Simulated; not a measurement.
# Cu3Ag3P2S8: the cell at several levels of theory

Cell and atoms of Cu3Ag3P2S8 (database structure) are relaxed in turn with PBE and r2SCAN.

Code: an electronic-structure code. PAW datasets, plane waves, zero pressure. No spin polarisation and no zero-point or thermal motion.

## Step 1: The system as given

It is triclinic, P1 (No. 1); conventional cell a = 6.261 Å, b = 6.351 Å, c = 7.699 Å, α = 89.5°, β = 89.7°, γ = 89.5°, 19.13 Å³ an atom. Around Cu lie 4 S at 2.30–2.33 Å; around Cu lie 4 S at 2.28–2.35 Å; around Cu lie 4 S at 2.27–2.29 Å; around Ag lie 4 S at 2.48–2.57 Å; around Ag lie 4 S at 2.51–2.59 Å.

Coordinates:

```cif
data_structure
_symmetry_space_group_name_H-M 'P1'
_symmetry_Int_Tables_number 1
_cell_length_a 6.2605
_cell_length_b 6.3512
_cell_length_c 7.6994
_cell_angle_alpha 89.541
_cell_angle_beta 89.650
_cell_angle_gamma 89.524
_cell_volume 306.12
loop_
_atom_site_label
_atom_site_type_symbol
_atom_site_symmetry_multiplicity
_atom_site_Wyckoff_symbol
_atom_site_fract_x
_atom_site_fract_y
_atom_site_fract_z
_atom_site_occupancy
Cu1 Cu 1 a 0.50513 0.68050 0.74971 1
Cu2 Cu 1 a 0.50383 0.69855 0.25137 1
Cu3 Cu 1 a 0.01440 0.32846 0.74987 1
Ag1 Ag 1 a 0.02138 0.31251 0.24471 1
Ag2 Ag 1 a 0.01338 0.84040 0.50425 1
Ag3 Ag 1 a 0.49802 0.13677 0.99550 1
P1 P 1 a 0.50683 0.18751 0.50546 1
P2 P 1 a 0.99334 0.81433 0.99578 1
S1 S 1 a 0.41314 0.87170 0.50341 1
S2 S 1 a 0.90316 0.12504 0.97933 1
S3 S 1 a 0.83243 0.20313 0.51839 1
S4 S 1 a 0.32500 0.77450 0.99938 1
S5 S 1 a 0.87072 0.65743 0.78230 1
S6 S 1 a 0.86680 0.68687 0.21972 1
S7 S 1 a 0.37499 0.34072 0.71972 1
S8 S 1 a 0.41344 0.34158 0.28111 1
```

## Step 2: PBE: cell and atoms

The input, input.yaml:

```yaml
crystal:
  lattice:
    - [6.2605498085, 0.0, 0.0]
    - [0.052781794, 6.3510183934, 0.0]
    - [0.0470321193, 0.0612467806, 7.6990522595]
  atoms:
    - { symbol: Cu, position: [0.50513385, 0.68050449, 0.74971166] }
    - { symbol: Cu, position: [0.50382741, 0.69854642, 0.25137368] }
    - { symbol: Cu, position: [0.01440377, 0.32846411, 0.74987197] }
    - { symbol: Ag, position: [0.02138318, 0.31250955, 0.2447075] }
    - { symbol: Ag, position: [0.01337676, 0.84039994, 0.50424564] }
    - { symbol: Ag, position: [0.4980245, 0.13677418, 0.99549619] }
    - { symbol: P, position: [0.50683127, 0.18750829, 0.50545576] }
    - { symbol: P, position: [0.99333779, 0.81432691, 0.99577727] }
    - { symbol: S, position: [0.41313696, 0.87170189, 0.50340796] }
    - { symbol: S, position: [0.90316148, 0.12503737, 0.9793321] }
    - { symbol: S, position: [0.83243162, 0.20312706, 0.51838844] }
    - { symbol: S, position: [0.32500257, 0.77450103, 0.99938242] }
    - { symbol: S, position: [0.87072228, 0.65742724, 0.7823048] }
    - { symbol: S, position: [0.86679748, 0.68687061, 0.21971971] }
    - { symbol: S, position: [0.37498677, 0.34072102, 0.71971767] }
    - { symbol: S, position: [0.41344231, 0.34157886, 0.28110623] }
kpoints:
  mp_grid: { grid: [4, 4, 4] }
hamiltonian:
  xc: pbe
scf:
  occupations: { method: fermi_dirac, width: 0.02 }
relax:
  f_tol: 0.005
  cell: {}
```

What it wrote:

```text
Engine: dft, x86_64-unknown-linux-gnu
Pseudopotentials: kind: paw
Pseudopotential: Cu, paw, valence charge 19, recommended cutoff 420 eV (normal), Cu.paw
Pseudopotential: Ag, paw, valence charge 19, recommended cutoff 420 eV (normal), Ag.paw
Pseudopotential: P, paw, valence charge 5, recommended cutoff 420 eV (normal), P.paw
Pseudopotential: S, paw, valence charge 6, recommended cutoff 420 eV (normal), S.paw
Functional definition: PBE
  parameter kappa = 0.804
  parameter beta = 0.06672455060314922
  exchange = pbe_x(kappa = kappa, mu = beta*pi^2/3)
  correlation = pbe_c(beta = beta)
Crystal: 16 atoms, lattice volume = 306.121 Å³
Basis set: ecut = 420 eV, 6003 PW (Γ), exchange–correlation on 90×90×108 points (8 copies of the dense FFT grid, shifted against one another)
Bands: 104, of which v1, the nominal top of the filled ones, is band 86 counted from 1 (85 counted from 0)
Symmetry: 1 space group operations
Space group: P1 (ITA 1), of the structure as read, at distance tolerance 6.7e-5 Å
k-points: 36 of 64 (time reversal used)
Non-local potential: Cu, projectors of the file, l = 0: 3, l = 1: 2, l = 2: 3, l = 3: 1
Non-local potential: Ag, projectors of the file, l = 0: 3, l = 1: 2, l = 2: 2, l = 3: 1
Non-local potential: P, projectors of the file, l = 0: 2, l = 1: 2, l = 2: 2
Non-local potential: S, projectors of the file, l = 0: 2, l = 1: 2, l = 2: 2
PAW form: soft (Blöchl's): semilocal exchange-correlation on the pseudo side does not see the compensation charge
PAW one-centre angular grid: Cu, 590 points (default); XC on 64 Gauss nodes
PAW one-centre angular grid: Ag, 590 points (default); XC on 64 Gauss nodes
PAW one-centre angular grid: P, 110 points (default); XC on 64 Gauss nodes
PAW one-centre angular grid: S, 110 points (default); XC on 64 Gauss nodes
Initial density: superposition of atomic densities (neutral atoms: chi_scale 0, normalization atom), corrected by the library's trained network
Initial wavefunctions: pseudopotential atomic-orbital guess
Functional: x = pbe(κ = 0.804, μ = 0.2195149727645171), c = pbe(β = 0.06672455060314922)
SCF iter   1: F=—  HF=-51378.606721 eV  |F-HF|=—  |Δ(HF+E_count)|=         —  Δρ=2.13e-3  dr2=1.54e-2  ethr=1.77e-3  ⟨swp⟩=6.7  Hψ=15580  notcnv=0  defer=90
preconditioner: auto → Resta (q_TF=auto, 2.478 Å⁻¹)  ε∞=8.1  [insulator: Δε(μ)=1.111 eV  Ē_g=8.846 eV  σ=0.020 eV  W_gap=1.00  n_scr=82 (ndim 8)  ℏωp=23.6 eV  f_vac=0.036  D(μ)=0.00/eV (n_scr^D=0)  ε∞_Penn≈8.1]
SCF iter   2: F=—  HF=-51378.598269 eV  |F-HF|=—  |Δ(HF+E_count)|=   8.45e-3  Δρ=2.50e-3  dr2=1.17e-2  ethr=8.98e-6  ⟨swp⟩=3.0  Hψ=9016  notcnv=0  defer=363
SCF iter   3: F=—  HF=-51378.597885 eV  |F-HF|=—  |Δ(HF+E_count)|=   3.85e-4  Δρ=6.69e-4  dr2=1.73e-3  ethr=6.80e-6  ⟨swp⟩=2.0  Hψ=6546  notcnv=0  defer=363
SCF iter   4: F=—  HF=-51378.599703 eV  |F-HF|=—  |Δ(HF+E_count)|=   1.82e-3  Δρ=3.17e-4  dr2=2.66e-4  ethr=1.01e-6  ⟨swp⟩=2.0  Hψ=5251  notcnv=0  defer=363
SCF iter   5: F=—  HF=-51378.596954 eV  |F-HF|=—  |Δ(HF+E_count)|=   2.75e-3  Δρ=2.11e-4  dr2=1.13e-4  ethr=1.55e-7  ⟨swp⟩=2.0  Hψ=6477  notcnv=0  defer=363
SCF iter   6: F=—  HF=-51378.596961 eV  |F-HF|=—  |Δ(HF+E_count)|=   7.21e-6  Δρ=2.05e-4  dr2=9.53e-5  ethr=6.54e-8  ⟨swp⟩=2.0  Hψ=6477  notcnv=0  defer=363
SCF iter   7: F=—  HF=-51378.599012 eV  |F-HF|=—  |Δ(HF+E_count)|=   2.05e-3  Δρ=5.73e-5  dr2=1.08e-5  ethr=5.54e-8  ⟨swp⟩=2.0  Hψ=4285  notcnv=0  defer=363
SCF iter   8: F=—  HF=-51378.599013 eV  |F-HF|=—  |Δ(HF+E_count)|=   1.28e-6  Δρ=2.69e-5  dr2=2.35e-6  ethr=6.30e-9  ⟨swp⟩=2.0  Hψ=5040  notcnv=0  defer=363
SCF iter   9: F=—  HF=-51378.599014 eV  |F-HF|=—  |Δ(HF+E_count)|=   8.84e-7  Δρ=2.23e-5  dr2=1.03e-6  ethr=1.37e-9  ⟨swp⟩=2.0  Hψ=6477  notcnv=0  defer=363
SCF iter  10: F=—  HF=-51378.599014 eV  |F-HF|=—  |Δ(HF+E_count)|=   1.07e-8  Δρ=1.69e-5  dr2=5.76e-7  ethr=5.98e-10  ⟨swp⟩=2.0  Hψ=6412  notcnv=0  defer=363
SCF iter  11: F=—  HF=-51378.599014 eV  |F-HF|=—  |Δ(HF+E_count)|=   6.93e-8  Δρ=7.68e-6  dr2=1.20e-7  ethr=3.35e-10  ⟨swp⟩=2.0  Hψ=6477  notcnv=0  defer=363
SCF iter  12: F=-51378.599014 eV  HF=-51378.599014 eV  |F-HF|=6.65e-9  |Δ(HF+E_count)|=   1.56e-8  Δρ=1.75e-6  dr2=1.21e-8  ethr=5.81e-11  ⟨swp⟩=4.0  Hψ=11831  notcnv=0
SCF 1 converged in 12 iterations: F = -51378.599014 eV  dr2 = 1.21e-8
relax step   1: F+E_penalty+E_count = -51378.59901370 eV  Δ(F+E_penalty+E_count) = +0.000e0 eV  max|allowed force component| = 3.227e-1 eV/Å  Δτ_max = 0.0000 Å  P = +2.299 GPa  Ω = 306.121 Å³  (12 SCF iters, dr2 threshold 1.00e-7 eV, accepted)
[... from here on, the SCF cycles and remarks between the steps are left out ...]
relax step   2: F+E_penalty+E_count = -51378.66344952 eV  Δ(F+E_penalty+E_count) = -6.444e-2 eV  max|allowed force component| = 8.791e-2 eV/Å  Δτ_max = 0.0132 Å  P = +0.640 GPa  Ω = 312.030 Å³  energy of the carried Pulay correction = -1.429e-3 eV  (8 SCF iters, dr2 threshold 1.60e-6 eV, accepted)
relax step   3: F+E_penalty+E_count = -51378.67086278 eV  Δ(F+E_penalty+E_count) = -7.413e-3 eV  max|allowed force component| = 2.946e-2 eV/Å  Δτ_max = 0.0097 Å  P = +0.032 GPa  Ω = 314.531 Å³  energy of the carried Pulay correction = -2.026e-3 eV  (7 SCF iters, dr2 threshold 1.11e-6 eV, accepted)
relax step   4: F+E_penalty+E_count = -51378.67141486 eV  Δ(F+E_penalty+E_count) = -5.521e-4 eV  max|allowed force component| = 1.774e-2 eV/Å  Δτ_max = 0.0061 Å  P = -0.034 GPa  Ω = 314.875 Å³  energy of the carried Pulay correction = -2.108e-3 eV  (8 SCF iters, dr2 threshold 5.42e-8 eV, accepted)
relax step   5: F+E_penalty+E_count = -51378.67165402 eV  Δ(F+E_penalty+E_count) = -2.392e-4 eV  max|allowed force component| = 1.729e-2 eV/Å  Δτ_max = 0.0223 Å  P = +0.006 GPa  Ω = 314.694 Å³  energy of the carried Pulay correction = -2.065e-3 eV  (10 SCF iters, dr2 threshold 1.97e-8 eV, accepted)
relax step   6: F+E_penalty+E_count = -51378.67171484 eV  Δ(F+E_penalty+E_count) = -6.082e-5 eV  max|allowed force component| = 2.289e-2 eV/Å  Δτ_max = 0.0196 Å  P = -0.004 GPa  Ω = 314.775 Å³  energy of the carried Pulay correction = -2.084e-3 eV  (9 SCF iters, dr2 threshold 1.87e-8 eV, accepted)
relax step   7: F+E_penalty+E_count = -51378.67184897 eV  Δ(F+E_penalty+E_count) = -1.341e-4 eV  max|allowed force component| = 2.559e-3 eV/Å  Δτ_max = 0.0113 Å  P = +0.001 GPa  Ω = 314.751 Å³  energy of the carried Pulay correction = -2.079e-3 eV  (9 SCF iters, dr2 threshold 3.28e-8 eV, accepted)
relax step   8: F+E_penalty+E_count = -51378.67383202 eV  Δ(F+E_penalty+E_count) = -1.983e-3 eV  max|allowed force component| = 2.590e-3 eV/Å  Δτ_max = 0.0000 Å  P = -0.002 GPa  Ω = 314.751 Å³  stress off target by 5.37e-3 GPa  SCF on the basis re-selected at this cell (its energy is not comparable with the rows above)  (8 SCF iters)
basis re-selected at this cell: Δ(F+E_penalty+E_count) = -1.983e-3 eV, ΔP = -0.003 GPa vs the last step (what re-selecting the basis moved, of the pressure what is left beyond the Pulay correction that the steps carried, after the strain that the cell walked since its last selection, with what the two solves' SCF thresholds leave and, on support functions, any second-order correction that the steps lacked; it is no measure of the basis error at this ecutwfc). This SCF's stress stands 5.37e-3 GPa from its target on what of the cell is left free (relax.cell.stress_tol is 5.00e-2 GPa) and its largest allowed force component is 2.59e-3 eV/Å (relax.f_tol is 5.00e-3 eV/Å): within both
SCF converged after 8 iterations
Free energy (F): -51378.673832 eV
Harris-Foulkes:  -51378.673832 eV  (|F-HF|=1.60e-10)
Internal energy: -51378.673832 eV  (E = F + TS)
E sigma→0 (E₀):  -51378.673832 eV
Fermi energy:    8.637678 eV
--- Per-component energies (eV) ---
  E_band       = -2625.066136
  E_kinetic    = 3483.955829
  E_local      = -28627.026261  (includes V_loc(G=0)·N_el)
  E_nonlocal   = 1731.375166
  E_hartree    = 12670.621981
  E_xc         = -1717.772994
  E_vxc        = -1865.393667  (∫ρ·V_xc dr)
  E_paw        = -22660.655831  (= ΣΔE_a)
  E_vpaw       = -2689.223175  (= ΣTr[D̂ρ^β])
  E_aug_tail   = 0.001769  (compensation charges beyond the density's cutoff)
  E_ewald      = -16259.173491
  E_smearing   = -0.000000  (= −TS)
  E_closure    = -0.000000  (closes the sum)
  Σ components = -51378.673832   (vs F -51378.673832, Δ=0.00e0)
--- Forces (eV/Å), atoms counted from 1 ---
  atom   1  Cu    -0.00147472     0.00048442     0.00062195
  atom   2  Cu     0.00083078    -0.00057863     0.00002587
  atom   3  Cu     0.00082563     0.00046682    -0.00025939
  atom   4  Ag    -0.00100151    -0.00191655     0.00061707
  atom   5  Ag    -0.00073013     0.00106366     0.00061011
  atom   6  Ag     0.00118598     0.00016234     0.00135648
  atom   7  P      0.00100163    -0.00015624     0.00019447
  atom   8  P      0.00188209     0.00105245    -0.00211049
  atom   9  S     -0.00017626     0.00061057     0.00258983
  atom  10  S     -0.00035155    -0.00065847     0.00047320
  atom  11  S      0.00086228    -0.00034364    -0.00190564
  atom  12  S     -0.00058793    -0.00005285    -0.00150445
  atom  13  S     -0.00035935    -0.00061987     0.00042590
  atom  14  S     -0.00105385     0.00024652     0.00026711
  atom  15  S     -0.00173343    -0.00127282     0.00043276
  atom  16  S      0.00088046     0.00151338    -0.00183541
  max |Σ_I F_I| component: 1.08e-6 eV/Å
--- Stress (GPa, compression-positive) ---
        0.003027       0.000264       0.000062
        0.000264      -0.005354       0.000105
        0.000062       0.000105      -0.003168
  P = ⅓ Tr σ = -0.0018 GPa (-0.018 kbar)
--- Band table (eV; the first three rows and the last of 36) ---
  k-point 0: bands = ["-103.5292", "-103.4777", "-103.4441", "-82.8375", "-82.8030", "-82.7886", "-60.9760", "-60.9443", "-60.9241", "-60.8896", "-60.8694", "-60.8585", "-60.8528", "-60.8364", "-60.7879", "-46.3730", "-46.3483", "-46.3427", "-46.3283", "-46.3173", "-46.3118", "-46.2944", "-46.2845", "-46.2746", "-7.8642", "-7.6308", "-5.4116", "-5.3487", "-5.2625", "-5.1854", "-5.1209", "-5.0931", "-1.8698", "-1.1562", "1.3216", "1.7203", "1.8058", "1.9810", "2.1042", "2.1281", "3.2630", "3.4049", "3.4426", "3.6877", "3.6970", "3.7863", "3.8447", "3.9148", "3.9280", "3.9774", "4.0153", "4.0569", "4.1605", "4.2048", "4.3073", "4.4601", "4.7099", "4.8320", "4.9619", "4.9848", "5.0690", "5.1221", "5.4083", "5.5172", "5.6680", "5.7289", "5.9297", "5.9715", "6.1160", "6.1623", "6.2229", "6.3014", "6.4095", "6.4230", "6.4689", "6.5101", "6.5685", "6.7165", "6.9553", "7.0968", "7.3050", "7.7015", "7.9063", "7.9594", "8.0172", "8.0641", "9.0973", "9.9102", "10.2864", "10.4108", "10.8096", "10.9051", "11.1311", "11.6342", "11.7198", "12.0483", "12.2570", "12.7605", "13.2109", "13.3414", "13.7114", "14.1380", "14.2865", "14.3980"]
[... 3 lines left out ...]
--- Relaxed structure (7 steps of the walk, 7 accepted, 1 SCFs on fresh bases) ---
  F+E_penalty+E_count = -51378.67383202 eV   max|allowed force component| = 2.590e-3 eV/Å   (the final SCF, on the basis selected at the relaxed cell)
  cell:  # Å, volume = 314.7515 Å³
    - [6.3086176152374955, -0.006989536070473219, -0.0022604956342916244]
    - [0.046096507826758004, 6.444477785624824, -0.009291080754392415]
    - [0.04454495279572929, 0.05085607294277453, 7.741718694201859]
  atoms:
    - { symbol: Cu, position: [0.5070054024047914, 0.6796208287391795, 0.7497187664400302] }
    - { symbol: Cu, position: [0.5012708186704244, 0.694440079527046, 0.254929831033378] }
    - { symbol: Cu, position: [0.014101656467267075, 0.32678204271323025, 0.750903893450839] }
    - { symbol: Ag, position: [0.019217482651502617, 0.3175548714833059, 0.2441690603923366] }
    - { symbol: Ag, position: [0.012324019096456494, 0.8443691925267841, 0.5036709569656479] }
    - { symbol: Ag, position: [0.4986154717995722, 0.1368922930973984, 0.9936427009308716] }
    - { symbol: P, position: [0.5061930158381464, 0.1868211965977789, 0.5051257153104751] }
    - { symbol: P, position: [0.9944006425829786, 0.8141753770046326, 0.9954928496570524] }
    - { symbol: S, position: [0.4112590642530026, 0.8710167404872204, 0.5044040543708705] }
    - { symbol: S, position: [0.9024860768179819, 0.12399692113811663, 0.980051575038964] }
    - { symbol: S, position: [0.8338717624789094, 0.2018050860105516, 0.5172676770729848] }
    - { symbol: S, position: [0.3284694827923398, 0.7775838334354158, 1.0001820401564157] }
    - { symbol: S, position: [0.8730771541077011, 0.6559201150387097, 0.7796279722274309] }
    - { symbol: S, position: [0.866156420565176, 0.6862352879045743, 0.22034396103543125] }
    - { symbol: S, position: [0.3754332841133779, 0.3419307407295999, 0.7211355731192642] }
    - { symbol: S, position: [0.41211824536037206, 0.3408543635664564, 0.2793323727980078] }
```

Wall time 87 s (1 × NVIDIA H100 80GB HBM3 with 2 threads of AMD EPYC 7R13 (Zen 3), shared host); peak host memory 1.3 GiB.

The steps:

```tsv
step	energy change (meV/atom)	largest force (eV/Å)	pressure (GPa)	volume (Å³/atom)
1	0.0	0.3227	2.30	19.133
2	-4.0	0.0879	0.64	19.502
3	-4.5	0.0295	0.03	19.658
4	-4.5	0.0177	-0.03	19.680
5	-4.5	0.0173	0.01	19.668
6	-4.5	0.0229	0.00	19.673
7	-4.6	0.0026	0.00	19.672
8	-4.7	0.0026	0.00	19.672
```

Step 8 solves the same cell on a plane-wave basis chosen anew, so the energy can jump there without a move.

The table lists every geometry solved, with passes on a fresh basis, whose energies don't compare exactly with the rows above.

```
                       before   after   change
                a (Å)   6.261   6.309  +0.77 %
                b (Å)   6.351   6.445  +1.47 %
                c (Å)   7.699   7.742  +0.55 %
                α (°)  89.541  89.704  +0.18 %
                β (°)  89.650  89.691  +0.05 %
                γ (°)  89.524  89.654  +0.14 %
     volume (Å³/atom)  19.133  19.672  +2.82 %
shortest distance (Å)   2.045   2.073  +1.37 %
          space group      P1      P1     same
```

[end of part 1 of 2]
